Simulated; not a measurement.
# GdOF: from a guess to a relaxed structure, part 2 of 4

Aim: relax a trial structure of GdOF and see where it ends.

DFT PBE, scalar-relativistic, plane waves, PAW.

## (3) Coarse relaxation

The input, input.yaml:

```yaml
crystal:
  lattice:
    - [3.75443161, 0.0, 0.0]
    - [-1.87721581, 3.25143315, 0.0]
    - [0.0, 0.0, 4.47367951]
  atoms:
    - { symbol: Gd, position: [0.0, 0.0, 0.0], spin: 7.0 }
    - { symbol: O, position: [0.33333333, 0.66666667, 0.5] }
    - { symbol: F, position: [0.66666667, 0.33333333, 0.5] }
basis:
  ecutwfc: 420
kpoints:
  mp_grid: { grid: [6, 6, 4] }
hamiltonian:
  xc: pbe
scf:
  occupations: { method: gaussian, width: 0.1 }
  lower_state_search: "off"
output:
  forces: true
  stress: true
  eigenvalues: true
  populations: true
magnetization:
  spin_polarized: true
relax:
  adjacent_minimum: "off"
  f_tol: 0.04
  max_steps: 70
  cell: { stress_tol: 0.4 }
```

On the command line:

```
$ dft run input.yaml --threads 1 --pin off --max-ram 2560MiB --backend cpu --events-out ev --progress --plain --runs-dir out
```

The program printed:

```text
Warning: RAYON_NUM_THREADS=1 ignored (pool sized by the plan → 1); use --threads N
Gd: projections on atomic orbitals take those of the free atom [Kr 4d10] 4f7 5s2 5p6 5d1 6s2, of charge +0.00 (hamiltonian.pseudopotentials.projection_atoms); the dataset's partial waves leave at most 2.5e-4 of an orbital's norm unspanned inside its sphere
Engine: dft, aarch64-unknown-linux-gnu
Pseudopotentials: kind: paw
Pseudopotential: Gd, paw, valence charge 18, recommended cutoff 420 eV (normal), Gd.paw
Pseudopotential: O, paw, valence charge 6, recommended cutoff 420 eV (normal), O.paw
Pseudopotential: F, paw, valence charge 7, recommended cutoff 420 eV (normal), F.paw
Functional definition: PBE
  parameter kappa = 0.804
  parameter beta = 0.06672455060314922
  exchange = pbe_x(kappa = kappa, mu = beta*pi^2/3)
  correlation = pbe_c(beta = beta)
Crystal: 3 atoms, lattice volume = 54.611 Å³
Basis set: ecut = 420 eV, 1083 PW (Γ), exchange–correlation on 54×54×60 points (8 copies of the dense FFT grid, shifted against one another)
Bands: 23, of which v1, the nominal top of the filled ones, is band 16 counted from 1 (15 counted from 0)
Symmetry: 12 space group operations
Space group: P-6m2 (ITA 187), of the structure as read, at distance tolerance 3.8e-5 Å
Magnetic group: BNS 187.209 (UNI 1439), of the structure as read, at distance tolerance 3.8e-5 Å
k-points: 21 of 144 (time reversal used)
Non-local potential: Gd, projectors of the file, l = 0: 3, l = 1: 2, l = 2: 2, l = 3: 3
Non-local potential: O, projectors of the file, l = 0: 2, l = 1: 2, l = 2: 1
Non-local potential: F, projectors of the file, l = 0: 2, l = 1: 2, l = 2: 1
PAW form: soft (Blöchl's): semilocal exchange-correlation on the pseudo side does not see the compensation charge
PAW one-centre angular grid: Gd, 590 points (default); XC on 64 Gauss nodes
PAW one-centre angular grid: O, 110 points (default); XC on 64 Gauss nodes
PAW one-centre angular grid: F, 110 points (default); XC on 64 Gauss nodes
Initial density: superposition of atomic densities (chi_scale 0.1, normalization cell, long waves kept (reshape's long-wave potential 0.03 eV rms))
Starting moments: Σ|m| = 7 μB on 1 of 3 sites
Initial wavefunctions: pseudopotential atomic-orbital guess
Functional: x = pbe(κ = 0.804, μ = 0.2195149727645171), c = pbe(β = 0.06672455060314922)
SCF iter   1: F=—  HF=-10764.071958 eV  |F-HF|=—  |Δ(HF+E_count)|=         —  Δρ=7.29e-1 (↑3.70e-1 ↓7.29e-1)  dr2=8.56e2  dr2_m=2.65e1  M=1.665 μB ∫|m|=1.731 μB  β_m=0.02  ethr=3.10e-3  ⟨swp⟩=4.9  Hψ=3770  notcnv=0
Mixer restart at iter 1: flushing history
preconditioner: auto → Kerker (q_TF=auto, 2.483 Å⁻¹)  [metal: Δε(μ)=0.004 eV  Ē_g=13.079 eV  σ=0.100 eV  W_gap=0.02  n_scr=20 (ndim 8)  ℏωp=27.1 eV  f_vac=0.000  D(μ)=2.79/eV (n_scr^D=22)]
spin=Collinear: Kerker preconditioning applied to the charge; magnetization (m = ρ↑ − ρ↓) channel mixes plain (no charge-response kernel on spin).
SCF iter   2: F=—  HF=-10744.787273 eV  |F-HF|=—  |Δ(HF+E_count)|=    1.93e1  Δρ=6.98e-1 (↑3.48e-1 ↓6.98e-1)  dr2=7.66e2  dr2_m=2.53e1  M=1.335 μB ∫|m|=1.415 μB  β_m=0.02  ethr=3.10e-3  ⟨swp⟩=2.3  Hψ=2129  notcnv=0  defer=63
Mixer restart at iter 2: flushing history
SCF iter   3: F=—  HF=-10727.762903 eV  |F-HF|=—  |Δ(HF+E_count)|=    1.70e1  Δρ=6.64e-1 (↑3.24e-1 ↓6.64e-1)  dr2=6.83e2  dr2_m=2.36e1  M=1.251 μB ∫|m|=1.309 μB  β_m=0.03  ethr=3.10e-3  ⟨swp⟩=3.1  Hψ=2231  notcnv=0  defer=73
Mixer restart at iter 3: flushing history
SCF iter   4: F=—  HF=-10714.192237 eV  |F-HF|=—  |Δ(HF+E_count)|=    1.36e1  Δρ=3.66e-1 (↑2.74e-1 ↓3.66e-1)  dr2=3.06e2  dr2_m=4.04e0  M=3.031 μB ∫|m|=3.257 μB  β_m=0.04  ethr=3.10e-3  ⟨swp⟩=3.3  Hψ=2185  notcnv=0  defer=73
Mixer restart at iter 4: flushing history
SCF iter   5: F=—  HF=-10707.093073 eV  |F-HF|=—  |Δ(HF+E_count)|=    7.10e0  Δρ=1.86e-1 (↑1.86e-1 ↓1.78e-1)  dr2=3.45e1  dr2_m=1.19e1  M=6.692 μB ∫|m|=6.782 μB  β_m=1.00  ethr=3.10e-3  ⟨swp⟩=3.2  Hψ=2067  notcnv=0  defer=70
SCF iter   6: F=—  HF=-10710.257209 eV  |F-HF|=—  |Δ(HF+E_count)|=    3.16e0  Δρ=5.50e-1 (↑1.57e-1 ↓5.50e-1)  dr2=3.20e2  dr2_m=2.63e1  M=1.619 μB ∫|m|=1.785 μB  β_m=0.03  ethr=3.10e-3  ⟨swp⟩=3.8  Hψ=2940  notcnv=0  defer=14
Mixer restart at iter 6: flushing history
SCF iter   7: F=—  HF=-10702.730184 eV  |F-HF|=—  |Δ(HF+E_count)|=    7.53e0  Δρ=1.08e-1 (↑7.73e-2 ↓1.08e-1)  dr2=2.77e1  dr2_m=2.64e-1  M=5.123 μB ∫|m|=5.257 μB  β_m=0.46  ethr=3.10e-3  ⟨swp⟩=2.7  Hψ=2041  notcnv=0  defer=88
Mixer restart at iter 7: flushing history
SCF iter   8: F=—  HF=-10704.589003 eV  |F-HF|=—  |Δ(HF+E_count)|=    1.86e0  Δρ=1.76e-1 (↑8.80e-2 ↓1.76e-1)  dr2=1.02e1  dr2_m=6.93e0  M=7.140 μB ∫|m|=7.327 μB  β_m=0.25  ethr=3.10e-3  ⟨swp⟩=3.5  Hψ=2392  notcnv=0  defer=30
Mixer restart at iter 8: flushing history
SCF iter   9: F=—  HF=-10703.370359 eV  |F-HF|=—  |Δ(HF+E_count)|=    1.22e0  Δρ=1.38e-1 (↑6.44e-2 ↓1.38e-1)  dr2=5.38e0  dr2_m=4.20e0  M=7.180 μB ∫|m|=7.428 μB  β_m=0.42  ethr=3.10e-3  ⟨swp⟩=2.9  Hψ=1864  notcnv=0  defer=40
Mixer restart at iter 9: flushing history
SCF iter  10: F=—  HF=-10702.868453 eV  |F-HF|=—  |Δ(HF+E_count)|=   5.02e-1  Δρ=6.91e-2 (↑3.51e-2 ↓6.91e-2)  dr2=1.00e1  dr2_m=1.98e-1  M=5.826 μB ∫|m|=6.013 μB  β_m=0.30  ethr=3.10e-3  ⟨swp⟩=2.5  Hψ=1800  notcnv=0  defer=50
SCF iter  11: F=—  HF=-10704.044459 eV  |F-HF|=—  |Δ(HF+E_count)|=    1.18e0  Δρ=8.21e-2 (↑4.01e-2 ↓8.21e-2)  dr2=1.09e0  dr2_m=1.68e0  M=7.067 μB ∫|m|=7.286 μB  β_m=1.00  ethr=3.10e-3  ⟨swp⟩=2.1  Hψ=1653  notcnv=0  defer=39
SCF iter  12: F=—  HF=-10703.894382 eV  |F-HF|=—  |Δ(HF+E_count)|=   1.50e-1  Δρ=2.77e-2 (↑1.21e-2 ↓2.77e-2)  dr2=6.07e-1  dr2_m=1.65e-1  M=6.618 μB ∫|m|=6.947 μB  β_m=0.30  ethr=3.10e-3  ⟨swp⟩=2.6  Hψ=1907  notcnv=0  defer=20
SCF iter  13: F=—  HF=-10704.915738 eV  |F-HF|=—  |Δ(HF+E_count)|=    1.02e0  Δρ=5.31e-2 (↑9.23e-3 ↓5.31e-2)  dr2=2.11e0  dr2_m=3.37e-1  M=7.179 μB ∫|m|=7.704 μB  β_m=1.00  ethr=1.96e-3  ⟨swp⟩=2.2  Hψ=1821  notcnv=0  defer=7
SCF iter  14: F=—  HF=-10705.075511 eV  |F-HF|=—  |Δ(HF+E_count)|=   1.60e-1  Δρ=2.85e-2 (↑2.35e-2 ↓2.85e-2)  dr2=1.58e0  dr2_m=2.04e-2  M=7.153 μB ∫|m|=7.944 μB  β_m=1.00  ethr=1.96e-3  ⟨swp⟩=2.2  Hψ=1320  notcnv=0  defer=23
SCF iter  15: F=—  HF=-10705.321952 eV  |F-HF|=—  |Δ(HF+E_count)|=   2.46e-1  Δρ=2.46e-2 (↑1.97e-2 ↓2.46e-2)  dr2=1.09e0  dr2_m=3.08e-2  M=7.007 μB ∫|m|=8.146 μB  β_m=0.30  ethr=1.96e-3  ⟨swp⟩=1.6  Hψ=1296  notcnv=0  defer=23
Mixer restart at iter 15: flushing history
spin-set hold released at iteration 15 (site moments contracting): the magnetisation degrees of freedom join the quasi-Newton model from the next iteration; the mixer history was flushed
SCF iter  16: F=—  HF=-10705.682752 eV  |F-HF|=—  |Δ(HF+E_count)|=   3.61e-1  Δρ=1.46e-1 (↑3.89e-2 ↓1.46e-1)  dr2=1.54e1  dr2_m=2.76e0  M=5.761 μB ∫|m|=6.519 μB  β_m=0.13  ethr=1.96e-3  ⟨swp⟩=2.8  Hψ=1952  notcnv=0  defer=23  recentre
SCF iter  17: F=—  HF=-10705.381873 eV  |F-HF|=—  |Δ(HF+E_count)|=   3.01e-1  Δρ=2.66e-2 (↑1.59e-2 ↓2.66e-2)  dr2=1.03e0  dr2_m=3.93e-2  M=6.965 μB ∫|m|=8.182 μB  β_m=0.03  ethr=1.96e-3  ⟨swp⟩=2.6  Hψ=1857  notcnv=0  defer=26
SCF iter  18: F=—  HF=-10705.351850 eV  |F-HF|=—  |Δ(HF+E_count)|=   3.00e-2  Δρ=2.16e-2 (↑1.36e-2 ↓2.16e-2)  dr2=5.99e-1  dr2_m=4.09e-2  M=6.908 μB ∫|m|=8.191 μB  β_m=0.05  ethr=1.96e-3  ⟨swp⟩=1.7  Hψ=1378  notcnv=0  defer=24
SCF iter  19: F=—  HF=-10705.414980 eV  |F-HF|=—  |Δ(HF+E_count)|=   6.31e-2  Δρ=1.80e-2 (↑9.75e-3 ↓1.80e-2)  dr2=2.90e-1  dr2_m=4.75e-2  M=6.783 μB ∫|m|=8.190 μB  β_m=0.22  ethr=1.93e-3  ⟨swp⟩=1.5  Hψ=1074  notcnv=0  defer=24
SCF iter  20: F=—  HF=-10705.522359 eV  |F-HF|=—  |Δ(HF+E_count)|=   1.07e-1  Δρ=1.55e-2 (↑4.24e-3 ↓1.55e-2)  dr2=9.46e-2  dr2_m=4.68e-2  M=6.562 μB ∫|m|=8.274 μB  β_m=0.36  ethr=9.35e-4  ⟨swp⟩=1.6  Hψ=1562  notcnv=0  defer=24
SCF iter  21: F=—  HF=-10705.532279 eV  |F-HF|=—  |Δ(HF+E_count)|=   9.92e-3  Δρ=1.58e-2 (↑3.85e-3 ↓1.58e-2)  dr2=1.26e-1  dr2_m=3.97e-2  M=6.583 μB ∫|m|=8.344 μB  β_m=0.41  ethr=3.05e-4  ⟨swp⟩=2.6  Hψ=1442  notcnv=0  defer=5
SCF iter  22: F=—  HF=-10705.535986 eV  |F-HF|=—  |Δ(HF+E_count)|=   3.71e-3  Δρ=1.08e-2 (↑1.28e-3 ↓1.08e-2)  dr2=6.26e-2  dr2_m=1.71e-2  M=6.528 μB ∫|m|=8.368 μB  β_m=0.60  ethr=3.05e-4  ⟨swp⟩=1.5  Hψ=1037  notcnv=0  defer=5
SCF iter  23: F=—  HF=-10705.538198 eV  |F-HF|=—  |Δ(HF+E_count)|=   2.21e-3  Δρ=2.71e-3 (↑1.43e-3 ↓2.71e-3)  dr2=2.22e-3  dr2_m=1.81e-3  M=6.422 μB ∫|m|=8.395 μB  β_m=0.80  ethr=2.02e-4  ⟨swp⟩=1.2  Hψ=1155  notcnv=0  defer=2
SCF iter  24: F=—  HF=-10705.539188 eV  |F-HF|=—  |Δ(HF+E_count)|=   9.91e-4  Δρ=9.22e-4 (↑8.65e-4 ↓9.22e-4)  dr2=1.10e-3  dr2_m=1.92e-4  M=6.377 μB ∫|m|=8.416 μB  β_m=0.80  ethr=7.17e-6  ⟨swp⟩=2.0  Hψ=1435  notcnv=0  defer=2
SCF iter  25: F=—  HF=-10705.539198 eV  |F-HF|=—  |Δ(HF+E_count)|=   1.02e-5  Δρ=6.44e-4 (↑6.44e-4 ↓4.24e-4)  dr2=5.58e-4  dr2_m=5.18e-5  M=6.379 μB ∫|m|=8.422 μB  β_m=0.76  ethr=3.55e-6  ⟨swp⟩=2.1  Hψ=1171  notcnv=0  defer=2
SCF iter  26: F=—  HF=-10705.539191 eV  |F-HF|=—  |Δ(HF+E_count)|=   7.25e-6  Δρ=1.00e-3 (↑3.98e-4 ↓1.00e-3)  dr2=5.62e-4  dr2_m=1.55e-4  M=6.397 μB ∫|m|=8.434 μB  β_m=0.82  ethr=1.80e-6  ⟨swp⟩=1.8  Hψ=1184  notcnv=0  defer=2
SCF iter  27: F=—  HF=-10705.539178 eV  |F-HF|=—  |Δ(HF+E_count)|=   1.34e-5  Δρ=4.39e-4 (↑1.86e-4 ↓4.39e-4)  dr2=1.29e-4  dr2_m=2.80e-5  M=6.393 μB ∫|m|=8.431 μB  β_m=0.91  ethr=1.80e-6  ⟨swp⟩=1.0  Hψ=970  notcnv=0  defer=2
SCF iter  28: F=—  HF=-10705.539173 eV  |F-HF|=—  |Δ(HF+E_count)|=   5.09e-6  Δρ=1.75e-4 (↑8.23e-5 ↓1.75e-4)  dr2=1.79e-5  dr2_m=4.82e-6  M=6.390 μB ∫|m|=8.430 μB  β_m=0.70  ethr=4.15e-7  ⟨swp⟩=1.0  Hψ=962  notcnv=0  defer=2
SCF iter  29: F=—  HF=-10705.539163 eV  |F-HF|=—  |Δ(HF+E_count)|=   9.59e-6  Δρ=2.36e-5 (↑1.64e-5 ↓2.36e-5)  dr2=4.50e-7  dr2_m=9.84e-8  M=6.389 μB ∫|m|=8.429 μB  β_m=0.85  ethr=5.76e-8  ⟨swp⟩=1.0  Hψ=962  notcnv=0  defer=2
iter 30 did not close the SCF: its close was put off until two iterations running show no level that it waits for move by more than its bar (scf_convergence_deferred on its scf_iter line)
SCF iter  30: F=-10705.539163 eV  HF=-10705.539163 eV  |F-HF|=3.80e-8  |Δ(HF+E_count)|=   8.04e-8  Δρ=6.03e-6 (↑5.91e-6 ↓6.03e-6)  dr2=6.51e-8  dr2_m=4.03e-9  M=6.389 μB ∫|m|=8.429 μB  β_m=0.82  ethr=3.23e-10  ⟨swp⟩=4.7  Hψ=4077  notcnv=0
iter 31 did not close the SCF: its close was put off until two iterations running show no level that it waits for move by more than its bar (scf_convergence_deferred on its scf_iter line)
SCF iter  31: F=-10705.539163 eV  HF=-10705.539163 eV  |F-HF|=4.22e-8  |Δ(HF+E_count)|=   7.25e-9  Δρ=8.19e-6 (↑2.13e-6 ↓8.19e-6)  dr2=4.71e-8  dr2_m=7.52e-9  M=6.389 μB ∫|m|=8.429 μB  β_m=0.73  ethr=2.10e-10  ⟨swp⟩=2.3  Hψ=3073  notcnv=0
SCF iter  32: F=-10705.539163 eV  HF=-10705.539163 eV  |F-HF|=6.29e-9  |Δ(HF+E_count)|=   1.61e-9  Δρ=2.95e-6 (↑1.16e-6 ↓2.95e-6)  dr2=8.76e-9  dr2_m=9.36e-10  M=6.389 μB ∫|m|=8.429 μB  ethr=1.52e-10  ⟨swp⟩=2.0  Hψ=2617  notcnv=0
SCF 1 converged in 32 iterations: F = -10705.539163 eV  dr2 = 8.76e-9
relax step   1: F+E_penalty+E_count = -10705.53916321 eV  Δ(F+E_penalty+E_count) = +0.000e0 eV  max|allowed force component| = 6.187e-17 eV/Å  Δτ_max = 0.0000 Å  P = -9.258 GPa  Ω = 54.611 Å³  (32 SCF iters, dr2 threshold 1.00e-7 eV, accepted)
[... from here on, the SCF cycles and remarks between the steps are left out ...]
relax step   2: F+E_penalty+E_count = -10706.27959786 eV  Δ(F+E_penalty+E_count) = -7.404e-1 eV  max|allowed force component| = 1.104e-16 eV/Å  Δτ_max = 0.0000 Å  P = -10.219 GPa  Ω = 52.721 Å³  energy of the carried Pulay correction = +5.365e-3 eV  (18 SCF iters, dr2 threshold 3.00e-7 eV, accepted)
relax step   3: F+E_penalty+E_count = -10707.10625291 eV  Δ(F+E_penalty+E_count) = -8.267e-1 eV  max|allowed force component| = 1.149e-16 eV/Å  Δτ_max = 0.0000 Å  P = -11.310 GPa  Ω = 50.720 Å³  energy of the carried Pulay correction = +1.129e-2 eV  (17 SCF iters, dr2 threshold 3.00e-7 eV, accepted)
relax step   4: F+E_penalty+E_count = -10708.01228312 eV  Δ(F+E_penalty+E_count) = -9.060e-1 eV  max|allowed force component| = 6.476e-17 eV/Å  Δτ_max = 0.0000 Å  P = -12.165 GPa  Ω = 48.597 Å³  energy of the carried Pulay correction = +1.786e-2 eV  (25 SCF iters, dr2 threshold 3.00e-7 eV, accepted)
relax step   5: F+E_penalty+E_count = -10708.87803147 eV  Δ(F+E_penalty+E_count) = -8.657e-1 eV  max|allowed force component| = 1.850e-16 eV/Å  Δτ_max = 0.0000 Å  P = -12.454 GPa  Ω = 46.339 Å³  energy of the carried Pulay correction = +2.518e-2 eV  (15 SCF iters, dr2 threshold 3.00e-7 eV, accepted)
relax step   6: F+E_penalty+E_count = -10709.60036924 eV  Δ(F+E_penalty+E_count) = -7.223e-1 eV  max|allowed force component| = 7.922e-17 eV/Å  Δτ_max = 0.0000 Å  P = -10.972 GPa  Ω = 43.653 Å³  energy of the carried Pulay correction = +3.441e-2 eV  (12 SCF iters, dr2 threshold 3.00e-7 eV, accepted)
relax step   7: F+E_penalty+E_count = -10710.10450430 eV  Δ(F+E_penalty+E_count) = -5.041e-1 eV  max|allowed force component| = 7.247e-17 eV/Å  Δτ_max = 0.0000 Å  P = -5.745 GPa  Ω = 40.101 Å³  energy of the carried Pulay correction = +4.754e-2 eV  (11 SCF iters, dr2 threshold 3.00e-7 eV, accepted)
relax step   8: F+E_penalty+E_count = -10710.27876461 eV  Δ(F+E_penalty+E_count) = -1.743e-1 eV  max|allowed force component| = 9.098e-17 eV/Å  Δτ_max = 0.0000 Å  P = +1.346 GPa  Ω = 37.058 Å³  energy of the carried Pulay correction = +5.958e-2 eV  (11 SCF iters, dr2 threshold 3.00e-7 eV, accepted)
relax step   9: F+E_penalty+E_count = -10710.27784131 eV  Δ(F+E_penalty+E_count) = +9.233e-4 eV  max|allowed force component| = 4.356e-17 eV/Å  Δτ_max = 0.0000 Å  P = -0.752 GPa  Ω = 37.684 Å³  energy of the carried Pulay correction = +5.701e-2 eV  (7 SCF iters, dr2 threshold 3.00e-7 eV, accepted)
relax step  10: F+E_penalty+E_count = -10710.27925168 eV  Δ(F+E_penalty+E_count) = -1.410e-3 eV  max|allowed force component| = 6.886e-17 eV/Å  Δτ_max = 0.0000 Å  P = -0.001 GPa  Ω = 37.473 Å³  energy of the carried Pulay correction = +5.788e-2 eV  (6 SCF iters, dr2 threshold 3.00e-7 eV, accepted)
relax step  11: F+E_penalty+E_count = -10710.27261542 eV  Δ(F+E_penalty+E_count) = +6.636e-3 eV  max|allowed force component| = 6.886e-17 eV/Å  Δτ_max = 0.0000 Å  P = -0.387 GPa  Ω = 37.473 Å³  stress off target by 6.36e-1 GPa  SCF on the basis re-selected at this cell (its energy is not comparable with the rows above)  (7 SCF iters)
relax step  12: F+E_penalty+E_count = -10710.27326013 eV  Δ(F+E_penalty+E_count) = -6.447e-4 eV  max|allowed force component| = 1.569e-16 eV/Å  Δτ_max = 0.0000 Å  P = +0.013 GPa  Ω = 37.352 Å³  energy of the carried Pulay correction = +4.690e-4 eV  (6 SCF iters, dr2 threshold 3.00e-7 eV, accepted)
relax step  13: F+E_penalty+E_count = -10710.27274983 eV  Δ(F+E_penalty+E_count) = +5.103e-4 eV  max|allowed force component| = 1.530e-16 eV/Å  Δτ_max = 0.0000 Å  P = -0.011 GPa  Ω = 37.352 Å³  stress off target by 1.37e-2 GPa  SCF on the basis re-selected at this cell (its energy is not comparable with the rows above)  (6 SCF iters)
basis re-selected at this cell: Δ(F+E_penalty+E_count) = +5.103e-4 eV, ΔP = -0.024 GPa vs the last step (what re-selecting the basis moved, of the pressure what is left beyond the Pulay correction that the steps carried, after the strain that the cell walked since its last selection, with what the two solves' SCF thresholds leave and, on support functions, any second-order correction that the steps lacked; it is no measure of the basis error at this ecutwfc). This SCF's stress stands 1.37e-2 GPa from its target on what of the cell is left free (relax.cell.stress_tol is 4.00e-1 GPa) and its largest allowed force component is 1.53e-16 eV/Å (relax.f_tol is 4.00e-2 eV/Å): within both
SCF converged after 6 iterations
Magnetization: 7.0301 μB (19.0150 up, 11.9850 down)
Absolute magnetization: 7.0309 μB (∫|ρ↑−ρ↓|, with the PAW one-centre terms)
Spin contamination: 0.0236 ħ² per cell (⟨S²⟩ above its minimum at these occupations)
Per-site moments (μB) at R_I (Å): [(6.874969150826188, 1.095107461755927), (0.011881359463903625, 0.90957647457102), (0.01603905936226441, 0.90957647457102)]
Free energy (F): -10710.272750 eV
Harris-Foulkes:  -10710.272750 eV  (|F-HF|=1.82e-10)
Internal energy: -10710.270456 eV  (E = F + TS)
E sigma→0 (E₀):  -10710.271603 eV
Entropy (-TS):   -0.002294 eV (-0.765 meV/atom)
Fermi energy:    13.482963 eV
--- Per-component energies (eV) ---
  E_band       = 56.881922
  E_kinetic    = 781.865134
  E_local      = -2358.886701  (includes V_loc(G=0)·N_el)
  E_nonlocal   = 414.038230
  E_hartree    = 938.207147
  E_xc         = -387.227821
  E_vxc        = -449.951136  (∫ρ·V_xc dr)
  E_paw        = -6808.884470  (= ΣΔE_a)
  E_vpaw       = -206.602837  (= ΣTr[D̂ρ^β])
  E_aug_tail   = 0.004390  (compensation charges beyond the density's cutoff)
  E_ewald      = -3289.386366
  E_smearing   = -0.002294  (= −TS)
  E_closure    = 0.000000  (closes the sum)
  Σ components = -10710.272750   (vs F -10710.272750, Δ=0.00e0)
--- Forces (eV/Å), atoms counted from 1 ---
  atom   1  Gd    -0.00000000     0.00000000     0.00000000
  atom   2  O     -0.00000000     0.00000000     0.00000000
  atom   3  F      0.00000000    -0.00000000    -0.00000000
  max |Σ_I F_I| component: 9.60e-17 eV/Å
--- Stress (GPa, compression-positive) ---
       -0.013706       0.000000      -0.000000
        0.000000      -0.013706      -0.000000
       -0.000000      -0.000000      -0.006795
  P = ⅓ Tr σ = -0.0114 GPa (-0.114 kbar)
--- Band table (eV; the first three rows and the last of 42) ---
  k-point 0 ↑: bands = ["-31.3848", "-9.9528", "-8.5366", "-8.5366", "-7.9874", "-2.7209", "7.6801", "7.6801", "8.8217", "9.1718", "9.1718", "9.4178", "9.4178", "9.4341", "9.4566", "9.7434", "12.4083", "12.4083", "12.8875", "13.0860", "16.9881", "18.9280", "18.9280"]
  k-point 1 ↑: bands = ["-31.2787", "-10.3173", "-8.5120", "-8.4114", "-8.4114", "-2.4131", "7.8097", "7.8233", "7.8233", "9.2486", "9.2569", "9.2569", "9.4187", "9.4594", "9.5625", "9.5625", "11.8240", "11.8761", "11.8761", "16.3572", "17.6755", "17.6755", "19.0951"]
  k-point 2 ↑: bands = ["-31.1696", "-10.8862", "-8.7004", "-8.2820", "-8.2820", "-2.1189", "6.8203", "7.9386", "7.9386", "9.1639", "9.1743", "9.4239", "9.4239", "9.4622", "9.6469", "9.6469", "11.1899", "11.4007", "11.4007", "16.6161", "16.6161", "18.4320", "18.4320"]
  k-point 20 ↓: bands = ["-28.0660", "-9.6569", "-7.7572", "-6.2780", "-6.2679", "-2.8050", "7.9240", "8.1449", "8.8308", "10.4982", "10.9187", "13.6400", "14.3623", "14.5780", "14.5788", "14.6129", "14.6668", "14.6763", "14.6941", "18.6330", "19.5747", "20.1241", "20.4832"]
--- Relaxed structure (11 steps of the walk, 11 accepted, 2 SCFs on fresh bases) ---
  F+E_penalty+E_count = -10710.27274983 eV   max|allowed force component| = 1.530e-16 eV/Å   (the final SCF, on the basis selected at the relaxed cell)
  cell:  # Å, volume = 37.3525 Å³
    - [3.8192307086700303, 2.9365748424216614e-9, -2.235470159385007e-17]
    - [-1.9096153568781635, 3.3075508151536033, 1.1177350811810578e-17]
    - [-2.663725987764949e-17, -2.1526869673690354e-34, 2.9569040059799443]
  atoms:
    - { symbol: Gd, position: [2.9628217312391876e-35, -5.758789448788225e-35, -2.469222978855566e-35] }
    - { symbol: O, position: [0.3333333333333333, 0.6666666666666666, 0.5] }
    - { symbol: F, position: [0.6666666666666666, 0.3333333333333333, 0.5] }
--- Löwdin populations: 3 sites ---
  site symbol       q [e]    m [muB]
     0     Gd     16.9209     6.9880
     1      O      6.6116     0.0201
     2      F      7.3938     0.0205
  spilling = 0.002376 (of n_electrons = 31.000000)
```

It took 1.8 min on 1 thread of Arm Neoverse V2, shared host; peak memory 0.35 GiB.

Step by step:

| step | energy from step 1 (eV/cell) | largest force component (eV/Å) | pressure (GPa) | volume (Å³) |
| --- | --- | --- | --- | --- |
| 1 | 0.0000 | 0.0000 | -9.26 | 54.61 |
| 2 | -0.7404 | 0.0000 | -10.22 | 52.72 |
| 3 | -1.5671 | 0.0000 | -11.31 | 50.72 |
| 4 | -2.4731 | 0.0000 | -12.16 | 48.60 |
| 5 | -3.3389 | 0.0000 | -12.45 | 46.34 |
| 6 | -4.0612 | 0.0000 | -10.97 | 43.65 |
| 7 | -4.5653 | 0.0000 | -5.75 | 40.10 |
| 8 | -4.7396 | 0.0000 | 1.35 | 37.06 |
| 9 | -4.7387 | 0.0000 | -0.75 | 37.68 |
| 10 | -4.7401 | 0.0000 | 0.00 | 37.47 |
| 11 | -4.7335 | 0.0000 | -0.39 | 37.47 |
| 12 | -4.7341 | 0.0000 | 0.01 | 37.35 |
| 13 | -4.7336 | 0.0000 | -0.01 | 37.35 |

Step 1 is the start. Steps 11, 13 each repeat the geometry before them on a plane-wave basis chosen anew, so the energy can jump there without any move. The walk judges its steps with a correction for the finite basis (Pulay term) that this column leaves out, so accepted steps can climb here and lower ones be refused.

|  | before | after | change |
| --- | --- | --- | --- |
| a (Å) | 3.754 | 3.819 | +1.7 % |
| b (Å) | 3.754 | 3.819 | +1.7 % |
| c (Å) | 4.474 | 2.957 | -33.9 % |
| volume (Å³/atom) | 18.20 | 12.45 | -31.6 % |
| shortest distance (Å) | 2.168 | 2.205 | +1.7 % |
| space group (0.01 Å) | P-6m2 | P-6m2 | same |

Forces and stress were held to the start's 12 operations: a distortion of lower symmetry was not tested.

By site:

```tsv
atom	moment in the atom's sphere (μB)	Löwdin electrons
Gd1	6.87	16.92
O2	0.01	6.61
F3	0.02	7.39
```

[end of part 2 of 4]
